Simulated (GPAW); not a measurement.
Runs of GPAW 26.7.0 on InAs. It takes space group P6_3mc (No. 186, hexagonal). Conventional cell: a = 4.311 Å, b = 4.311 Å, c = 7.089 Å, α = 90.00°, β = 90.00°, γ = 120.00°. Around In (site symmetry 3m) lie 4 As at 2.64 to 2.65 Å. Around As (site symmetry 3m) lie 4 In at 2.64 to 2.65 Å. Measurements of this composition are mostly on another form, of space group No. 216.

| task | level | potentials or basis | cell | k mesh | cutoff (eV) | maxiter | eigensolver | kernel | eta | response ecut | gap on the mesh (eV) | pressure (GPa) | largest force (eV/Å) |
| --- | --- | --- | --- | --- | --- | --- | --- | --- | --- | --- | --- | --- | --- |
| single point | PBE | GPAW PAW data sets (gpaw-data 1.2.1), pw | as given | 7 × 7 × 4 | 600 | 150 | - | - | - | - | none | 1.7 | 0.01 |
| single point | BLYP | PAW data sets generated in the run's folder for this functional, pw | as given | 6 × 6 × 3 | 450 | 80 | davidson niter=2 | - | - | - | none | 3.7 | 0.03 |
| single point | PBE | PAW data sets generated in the run's folder for this functional, pw | volume scaled by 0.92 | 6 × 6 × 3 | 450 | 80 | - | - | - | - | (b) | (a) | 0.03 |
| energy-loss spectrum | BLYP | PAW data sets generated in the run's folder for this functional, pw | as given | 6 × 6 × 3 | 450 | 150 | davidson niter=2 | RPA | 0.3 eV | 40 eV | none | - | - |
| optical spectrum | BLYP | PAW data sets generated in the run's folder for this functional, pw | as given | 6 × 6 × 3 | 450 | 150 | davidson niter=2 | RPA | 0.1 eV | 40 eV | none | - | - |
| single point | PBE | GPAW PAW data sets (gpaw-data 1.2.1), pw | as given | 6 × 6 × 3 | 450 | 80 | - | - | - | - | none | 0.8 | 0.02 |

Alike in all rows: no spin polarisation; smearing fermi-dirac 0.05 eV.

Task: Estimate the missing entries.

Result: (a) 6.4; (b) 0.13.


A k mesh can miss the band edges, and the runs leave out spin-orbit coupling on As, In.

A gap of «none» marks a metal or a gap under the smearing width.

Time and hardware: 6 timed runs behind this (inputs of 4 atoms) took 24 s to 16 min of wall time each (median 45 s), on one thread of Arm Neoverse V1 or Arm Neoverse V2. For example: BLYP single point, 29 s; PBE single point (3 runs), 24 to 58 s each. This isn't a like-for-like benchmark. The hosts were shared with other jobs, which can slow a run.
